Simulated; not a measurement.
**A two-dimensional sheet of SnSe₂: a line through a two-coordinate scan**

Aim: follow the energy of a two-dimensional sheet of SnSe₂ (3 atoms in the cell) along one coordinate, lattice constant a of the sheet (both vectors scaled alike), with the other held at thickness: height of Se3 above Se1, all heights scaled alike = 3.284 Å.

The COD entry's cell or inner coordinates are ideal or old and differ from later refinements, so a difference from it is no clean test against experiment.

Computed with an electronic-structure code (DFT PBE+D3(BJ), scalar-relativistic, plane waves, PAW, unless a step's input says otherwise).

18 further runs of the same task are left out: 18 set aside as unsound or not needed.

## 1. Starting point

Symmetry: P-3m1, No. 164, trigonal system. The conventional cell has a = 3.596 Å, b = 3.596 Å, c = 32.374 Å, α = 90.00°, β = 90.00°, γ = 120.00°. Se (site symmetry 3m) is surrounded by 3 Sn at 2.65 Å. Sn (site symmetry -3m) is surrounded by 6 Se at 2.65 Å.

Coordinates:

```xyz
3
Lattice="3.5960 0.0000 0.0000 -1.7980 3.1142 0.0000 0.0000 0.0000 32.3737" Properties=species:S:1:pos:R:3 pbc="T T T"
Se    1.7980    1.0381   14.5449
Sn    0.0000    0.0000   16.1869
Se    0.0000    2.0762   17.8289
```

This is the geometry of the first run shown, built on a cell relaxed beforehand with the same method.

## 2. What is varied

Atoms count from 1 in the order of the input.

The lattice constant and the thickness of a sheet are varied, nothing relaxed.

First coordinate, lattice constant a of the sheet (both vectors scaled alike): 7 values from 3.596 to 4.055 Å. Second coordinate, thickness: height of Se3 above Se1, all heights scaled alike: 7 values from 2.951 to 3.450 Å.

Nothing else is relaxed. Points are written as (first, second).

## 3. Grid point (3.596 Å, 3.284 Å)

The sheet is isolated along c: the input cuts the Coulomb interaction between periodic copies.

Contents of input.yaml:

```yaml
crystal:
  lattice:
    - [3.596, 0.0, 0.0]
    - [-1.798, 3.114227352, 0.0]
    - [0.0, 0.0, 32.3737046298]
  atoms:
    - { symbol: Se, position: [0.6666666667, 0.3333333333, 0.4492798239] }
    - { symbol: Sn, position: [0.0, 0.0, 0.5] }
    - { symbol: Se, position: [0.3333333333, 0.6666666667, 0.5507201761] }
  periodic: [true, true, false]
basis:
  ecutwfc: 420
kpoints:
  mp_grid: { grid: [9, 9, 1] }
hamiltonian:
  xc: pbe
  dispersion: d3bj
scf:
  occupations: { method: gaussian, width: 0.02 }
output:
  forces: true
  stress: true
  eigenvalues: true
```

Started as:

```
> dft run input.yaml --threads 1 --pin off --max-ram 3072MiB --backend cpu --events-out ev --progress --plain --runs-dir out
```

What it wrote (excerpt; [...] marks lines left out):

```text
Warning: RAYON_NUM_THREADS=1 ignored (pool sized by the plan → 1); use --threads N
[...]
Pseudopotentials: kind: paw
Pseudopotential: Se, paw, valence charge 16, recommended cutoff 420 eV (normal), Se.paw
Pseudopotential: Sn, paw, valence charge 14, recommended cutoff 420 eV (normal), Sn.paw
Functional definition: PBE
[...]
Crystal: 3 atoms, lattice volume = 362.545 Å³
Basis set: ecut = 420 eV, 6985 PW (Γ), exchange–correlation on 50×50×450 points (8 copies of the dense FFT grid, shifted against one another)
Bands: 28, of which v1, the nominal top of the filled ones, is band 23 counted from 1 (22 counted from 0)
Symmetry: 12 space group operations
Space group: P-3m1 (ITA 164), of the structure as read, at distance tolerance 7.1e-5 Å
k-points: 12 of 81
[...]
SCF iter   1: F=—  HF=-16963.861361 eV  |F-HF|=—  |Δ(HF+E_count)|=         —  Δρ=7.69e-4  dr2=3.31e-3  ethr=1.77e-3  ⟨swp⟩=16.2  Hψ=2468  notcnv=0
[...]
SCF iter   8: F=-16963.861947 eV  HF=-16963.861947 eV  |F-HF|=4.28e-8  |Δ(HF+E_count)|=   1.46e-7  Δρ=3.76e-6  dr2=5.30e-8  ethr=2.17e-10  ⟨swp⟩=14.7  Hψ=2002  notcnv=0
[...]
SCF converged after 8 iterations
Free energy (F): -16963.861947 eV
[...]
E sigma→0 (E₀):  -16963.861947 eV
Fermi energy:    -5.029092 eV
[...]
--- Forces (eV/Å), atoms counted from 1 ---
  atom   1  Se    -0.00000000     0.00000000    -0.36759920
  atom   2  Sn    -0.00000000     0.00000000     0.00000000
  atom   3  Se     0.00000000    -0.00000000     0.36759920
[...]
--- 2D stress c σ (N/m, compression-positive) ---
        6.973301      -0.000000       0.000000
       -0.000000       6.973301       0.000000
        0.000000       0.000000       0.000000
  P = ½ c Tr σ = 6.9733 N/m
--- Band table (eV; the first three rows and the last of 12) ---
[...]
  ° read free of the cell's end (the report's vacuum.weakly_bound_levels)
```

It took 7.5 s on 1 thread of Arm Neoverse V2, shared host; peak memory 0.53 GiB.

Read from this run: gap on the mesh 0.59 eV (a mesh can miss band crossings, so it may be none).

## 4. The run at (3.672 Å, 3.284 Å)

input.yaml, as its differences from that of step 3:

```diff
@@ -2,4 +2,4 @@
   lattice:
-    - [3.596, 0.0, 0.0]
-    - [-1.798, 3.114227352, 0.0]
+    - [3.672, 0.0, 0.0]
+    - [-1.836, 3.1800452827, 0.0]
     - [0.0, 0.0, 32.3737046298]
```

Started as:

```
> dft run input.yaml --threads 1 --pin off --max-ram 3072MiB --backend cpu --events-out ev --progress --plain --runs-dir out
```

What it wrote (excerpt; [...] marks lines left out):

```text
[...]
SCF converged after 7 iterations
Free energy (F): -16964.023359 eV
[...]
E sigma→0 (E₀):  -16964.023359 eV
Fermi energy:    -5.209501 eV
[...]
--- Forces (eV/Å), atoms counted from 1 ---
  atom   1  Se    -0.00000000    -0.00000000    -0.07446346
  atom   2  Sn    -0.00000000    -0.00000000     0.00000000
  atom   3  Se     0.00000000     0.00000000     0.07446346
[...]
--- 2D stress c σ (N/m, compression-positive) ---
        3.948106      -0.000000       0.000000
       -0.000000       3.948106       0.000000
        0.000000       0.000000       0.000000
  P = ½ c Tr σ = 3.9481 N/m
--- Band table (eV; the first three rows and the last of 12) ---
[...]
  ° read free of the cell's end (the report's vacuum.weakly_bound_levels)
```

Run time: 7 s. Hardware: 1 thread of Arm Neoverse V2, shared host; peak memory 0.53 GiB.

From the log: gap on the mesh 0.64 eV (a mesh can miss band crossings, so it may be none).

## 5. Point (3.749 Å, 3.284 Å)

input.yaml, as its differences from that of step 4:

```diff
@@ -2,4 +2,4 @@
   lattice:
-    - [3.672, 0.0, 0.0]
-    - [-1.836, 3.1800452827, 0.0]
+    - [3.749, 0.0, 0.0]
+    - [-1.8745, 3.2467292388, 0.0]
     - [0.0, 0.0, 32.3737046298]
```

Started as:

```
> dft run input.yaml --threads 1 --pin off --max-ram 3072MiB --backend cpu --events-out ev --progress --plain --runs-dir out
```

What it wrote (excerpt; [...] marks lines left out):

```text
Warning: RAYON_NUM_THREADS=1 ignored (pool sized by the plan → 1); use --threads N
[...]
[... 4 set-up lines as earlier in the session ...]
[...]
Crystal: 3 atoms, lattice volume = 394.052 Å³
Basis set: ecut = 420 eV, 7741 PW (Γ), exchange–correlation on 54×54×450 points (8 copies of the dense FFT grid, shifted against one another)
Bands: 28, of which v1, the nominal top of the filled ones, is band 23 counted from 1 (22 counted from 0)
[... 1 set-up line as earlier in the session ...]
Space group: P-3m1 (ITA 164), of the structure as read, at distance tolerance 7.3e-5 Å
k-points: 12 of 81
[...]
SCF iter   1: F=—  HF=-16964.105592 eV  |F-HF|=—  |Δ(HF+E_count)|=         —  Δρ=7.55e-4  dr2=5.13e-3  ethr=1.77e-3  ⟨swp⟩=16.7  Hψ=2389  notcnv=0
[...]
SCF iter   7: F=-16964.105124 eV  HF=-16964.105124 eV  |F-HF|=1.24e-7  |Δ(HF+E_count)|=   4.41e-7  Δρ=1.87e-6  dr2=1.16e-8  ethr=2.17e-10  ⟨swp⟩=17.3  Hψ=1976  notcnv=0
[...]
SCF converged after 7 iterations
Free energy (F): -16964.105124 eV
[...]
E sigma→0 (E₀):  -16964.105124 eV
Fermi energy:    -5.373029 eV
[...]
--- Forces (eV/Å), atoms counted from 1 ---
  atom   1  Se     0.00000000    -0.00000000     0.17778512
  atom   2  Sn     0.00000000     0.00000000     0.00000000
  atom   3  Se     0.00000000     0.00000000    -0.17778512
[...]
--- 2D stress c σ (N/m, compression-positive) ---
        1.440068      -0.000000       0.000000
        0.000000       1.440068       0.000000
        0.000000       0.000000       0.000000
  P = ½ c Tr σ = 1.4401 N/m
--- Band table (eV; the first three rows and the last of 12) ---
[...]
  ° read free of the cell's end (the report's vacuum.weakly_bound_levels)
```

Run time: 7.4 s. Hardware: 1 thread of Arm Neoverse V2, shared host; peak memory 0.55 GiB.

Read from this run: gap on the mesh 0.68 eV (a mesh can miss band crossings, so it may be none).

## 6. Changed: occupations.method tetrahedron_uncorrected, width left out

input.yaml, as its differences from that of step 5:

```diff
@@ -18,6 +18,6 @@
 scf:
-  occupations: { method: gaussian, width: 0.02 }
+  occupations: { method: tetrahedron_uncorrected }
 output:
   forces: true
+  eigenvalues: true
   stress: true
-  eigenvalues: true
```

Started as:

```
> dft run input.yaml --threads 1 --pin off --max-ram 3072MiB --backend cpu --events-out ev --progress --plain --runs-dir out
```

What it wrote (excerpt; [...] marks lines left out):

```text
Warning: RAYON_NUM_THREADS=1 ignored (pool sized by the plan → 1); use --threads N
[...]
[... 4 set-up lines as earlier in the session ...]
[...]
Crystal: 3 atoms, lattice volume = 394.052 Å³
Basis set: ecut = 420 eV, 7741 PW (Γ), exchange–correlation on 54×54×450 points (8 copies of the dense FFT grid, shifted against one another)
Bands: 28, of which v1, the nominal top of the filled ones, is band 23 counted from 1 (22 counted from 0)
[... 2 set-up lines as earlier in the session ...]
k-points: 12 of 81
[...]
SCF iter   1: F=—  HF=-16964.105631 eV  |F-HF|=—  |Δ(HF+E_count)|=         —  Δρ=7.55e-4  dr2=5.13e-3  ethr=1.77e-3  ⟨swp⟩=16.8  Hψ=2397  notcnv=0
[...]
SCF iter   7: F=-16964.105124 eV  HF=-16964.105124 eV  |F-HF|=1.17e-7  |Δ(HF+E_count)|=   6.64e-7  Δρ=2.09e-6  dr2=1.46e-8  ethr=2.17e-10  ⟨swp⟩=12.4  Hψ=1751  notcnv=0
[...]
SCF converged after 7 iterations
Free energy (F): -16964.105124 eV
[...]
E sigma→0 (E₀):  -16964.105124 eV
Fermi energy:    -5.711542 eV
[...]
--- Forces (eV/Å), atoms counted from 1 ---
  atom   1  Se     0.00000000    -0.00000000     0.17777918
  atom   2  Sn     0.00000000     0.00000000     0.00000000
  atom   3  Se     0.00000000     0.00000000    -0.17777918
[...]
--- 2D stress c σ (N/m, compression-positive) ---
        1.440089       0.000000       0.000000
        0.000000       1.440089       0.000000
        0.000000       0.000000       0.000000
  P = ½ c Tr σ = 1.4401 N/m
--- Band table (eV; the first three rows and the last of 12) ---
[...]
  ° read free of the cell's end (the report's vacuum.weakly_bound_levels)
```

Run time: 6.8 s. Hardware: 1 thread of Arm Neoverse V2, shared host; peak memory 0.55 GiB.

| run | ending | energy change | gap (eV) | force (eV/Å) | cycles | time |
| --- | --- | --- | --- | --- | --- | --- |
| step 5 | converged | 0 | 0.68 | 0.18 | 7 | 7.4 s |
| variant | converged | 0.0 meV/atom (σ→0) | 0.68 | 0.18 | 7 | 6.8 s |

The changed input (smearing) leaves the energy the same to the digits printed.

## 7. Point (3.825 Å, 3.284 Å)

input.yaml, as its differences from that of step 5:

```diff
@@ -2,4 +2,4 @@
   lattice:
-    - [3.749, 0.0, 0.0]
-    - [-1.8745, 3.2467292388, 0.0]
+    - [3.825, 0.0, 0.0]
+    - [-1.9125, 3.3125471695, 0.0]
     - [0.0, 0.0, 32.3737046298]
```

Started as:

```
> dft run input.yaml --threads 1 --pin off --max-ram 3072MiB --backend cpu --events-out ev --progress --plain --runs-dir out
```

What it wrote:

```text
[... 32 lines left out ...]
SCF 1 converged in 7 iterations: F = -16964.117400 eV  dr2 = 9.62e-9
SCF converged after 7 iterations
Free energy (F): -16964.117400 eV
Harris-Foulkes:  -16964.117399 eV  (|F-HF|=7.64e-8)
Internal energy: -16964.117400 eV  (E = F + TS)
E sigma→0 (E₀):  -16964.117400 eV
Fermi energy:    -5.517496 eV
--- Per-component energies (eV) ---
  E_band       = -1496.714520
  E_kinetic    = 422.723254
  E_local      = -102867.869660  (includes V_loc(G=0)·N_el)
  E_nonlocal   = -1222.357297
  E_hartree    = 51192.807084
  E_xc         = -588.731603
  E_vxc        = -289.798367  (∫ρ·V_xc dr)
  E_paw        = -7963.764842  (= ΣΔE_a)
  E_vpaw       = 74.972776  (= ΣTr[D̂ρ^β])
  E_aug_tail   = -0.001204  (compensation charges beyond the density's cutoff)
  E_ewald      = 44063.827029
  E_disp       = -0.750159  (pairwise vdW)
  E_smearing   = -0.000000  (= −TS)
  E_closure    = 0.000000  (closes the sum)
  Σ components = -16964.117400   (vs F -16964.117400, Δ=0.00e0)
--- Forces (eV/Å), atoms counted from 1 ---
  atom   1  Se     0.00000000     0.00000000     0.38759963
  atom   2  Sn     0.00000000     0.00000000     0.00000000
  atom   3  Se     0.00000000    -0.00000000    -0.38759963
  max |Σ_I F_I| component: 1.58e-30 eV/Å
--- 2D stress c σ (N/m, compression-positive) ---
       -0.574691       0.000000       0.000000
       -0.000000      -0.574691      -0.000000
        0.000000       0.000000       0.000000
  P = ½ c Tr σ = -0.5747 N/m
--- Band table (eV; the first three rows and the last of 12) ---
  k-point 0: bands = ["-52.6288", "-52.6288", "-52.6288", "-52.6288", "-52.6137", "-52.6137", "-52.6135", "-52.6135", "-52.6075", "-52.6074", "-27.0817", "-27.0817", "-27.0421", "-27.0333", "-27.0333", "-19.3039", "-18.1071", "-11.7011", "-7.2119", "-6.2858", "-6.2858", "-5.9229", "-5.9229", "-4.3694", "-2.7312", "-1.2763", "-1.2763", "-0.3738"]
  k-point 1: bands = ["-52.6288", "-52.6288", "-52.6288", "-52.6288", "-52.6137", "-52.6137", "-52.6135", "-52.6135", "-52.6075", "-52.6074", "-27.0852", "-27.0768", "-27.0392", "-27.0368", "-27.0336", "-19.1892", "-18.0263", "-11.7151", "-7.2620", "-7.1532", "-6.6331", "-6.5343", "-5.8680", "-3.8480", "-2.1408", "-1.4434 (-1.4434°)", "-1.0251", "-0.2472"]
  k-point 2: bands = ["-52.6288", "-52.6288", "-52.6286", "-52.6286", "-52.6137", "-52.6137", "-52.6136", "-52.6135", "-52.6074", "-52.6073", "-27.0960", "-27.0653", "-27.0457", "-27.0332", "-27.0298", "-18.8625", "-17.8176", "-11.8545", "-8.6280", "-7.6185", "-7.1978", "-6.9124", "-5.9590", "-3.9750", "-1.9619", "-0.6059 (-0.6059°)", "-0.5750", "0.0445"]
  k-point 11: bands = ["-52.6285", "-52.6285", "-52.6285", "-52.6285", "-52.6138", "-52.6137", "-52.6137", "-52.6136", "-52.6071", "-52.6071", "-27.0874", "-27.0874", "-27.0394", "-27.0394", "-27.0133", "-17.5183", "-17.5183", "-12.8783", "-9.4805", "-9.4805", "-9.1426", "-6.8589", "-6.8589", "-4.3175", "-0.9440", "-0.9440", "0.4871", "2.3088"]
  ° read free of the cell's end (the report's vacuum.weakly_bound_levels)
```

It took 7.5 s on 1 thread of Arm Neoverse V2, shared host; peak memory 0.56 GiB.

This gives gap on the mesh 0.70 eV; ionisation potential 5.87 eV; electron affinity 5.17 eV.

## 8. A further run, with the input changed

input.yaml, as its differences from that of step 7:

```diff
@@ -13,3 +13,3 @@
 kpoints:
-  mp_grid: { grid: [9, 9, 1] }
+  mp_grid: { grid: [1, 1, 1] }
 hamiltonian:
@@ -19,5 +19,6 @@
   occupations: { method: gaussian, width: 0.02 }
+  max_iter: 60
 output:
   forces: true
+  eigenvalues: true
   stress: true
-  eigenvalues: true
```

Started as:

```
> dft run input.yaml --threads 1 --pin off --max-ram 3072MiB --backend cpu --events-out ev --progress --plain --runs-dir out
```

What it wrote (excerpt; [...] marks lines left out):

```text
Warning: RAYON_NUM_THREADS=1 ignored (pool sized by the plan → 1); use --threads N
[...]
[... 4 set-up lines as earlier in the session ...]
[...]
Crystal: 3 atoms, lattice volume = 410.191 Å³
Basis set: ecut = 420 eV, 8029 PW (Γ), exchange–correlation on 54×54×450 points (8 copies of the dense FFT grid, shifted against one another)
Bands: 28, of which v1, the nominal top of the filled ones, is band 23 counted from 1 (22 counted from 0)
[... 1 set-up line as earlier in the session ...]
Space group: P-3m1 (ITA 164), of the structure as read, at distance tolerance 7.4e-5 Å
k-points: 1
[...]
SCF iter   1: F=—  HF=-16951.825633 eV  |F-HF|=—  |Δ(HF+E_count)|=         —  Δρ=2.22e-2  dr2=3.29e0  ethr=1.77e-3  ⟨swp⟩=11.0  Hψ=152  notcnv=0
[...]
SCF iter   9: F=-16951.228135 eV  HF=-16951.228135 eV  |F-HF|=1.12e-8  |Δ(HF+E_count)|=   4.00e-8  Δρ=2.04e-6  dr2=1.46e-8  ethr=2.17e-10  ⟨swp⟩=18.0  Hψ=165  notcnv=0
[...]
SCF converged after 9 iterations
Free energy (F): -16951.228135 eV
[...]
E sigma→0 (E₀):  -16951.228135 eV
Fermi energy:    -5.046322 eV
[...]
--- Forces (eV/Å), atoms counted from 1 ---
  atom   1  Se     0.00000000    -0.00000000    -0.57148734
  atom   2  Sn     0.00000000     0.00000000     0.00000000
  atom   3  Se     0.00000000     0.00000000     0.57148734
[...]
--- 2D stress c σ (N/m, compression-positive) ---
       24.354203       0.000000       0.000000
        0.000000      24.354203       0.000000
        0.000000       0.000000       0.000000
  P = ½ c Tr σ = 24.3542 N/m
--- Band table (eV) ---
[...]
```

Run time: 1.9 s. Hardware: 1 thread of Arm Neoverse V2, shared host; peak memory 0.43 GiB.

## 9. A look at that input

The run converged and reported no error. That alone doesn't make the input a sound one.

Look at the input: kpoints.mp_grid.grid is [1, 1, 1]. Band dispersion is ignored when only one k-point is used.

To undo it: set kpoints.mp_grid.grid to [9, 9, 1].

| run | ending | energy change | gap (eV) | force (eV/Å) | cycles | time |
| --- | --- | --- | --- | --- | --- | --- |
| step 7 | converged | 0 | 0.70 | 0.39 | 7 | 7.5 s |
| altered | converged | +4.30 eV/atom | 1.15 | 0.57 | 9 | 1.9 s |

Changing the k-point mesh moves the energy by +4.30 eV/atom, and the gap on the mesh goes from 0.70 to 1.15 eV and the largest force goes from 0.39 to 0.57 eV/Å. The energy is not variational in the mesh, so the sign tells nothing. A gap read on a mesh depends on which points the mesh holds, and a coarse mesh shifts the density too. Cost: 9 SCF cycles against 7, 1.9 s against 7.5 s.

[end of part 1 of 2]
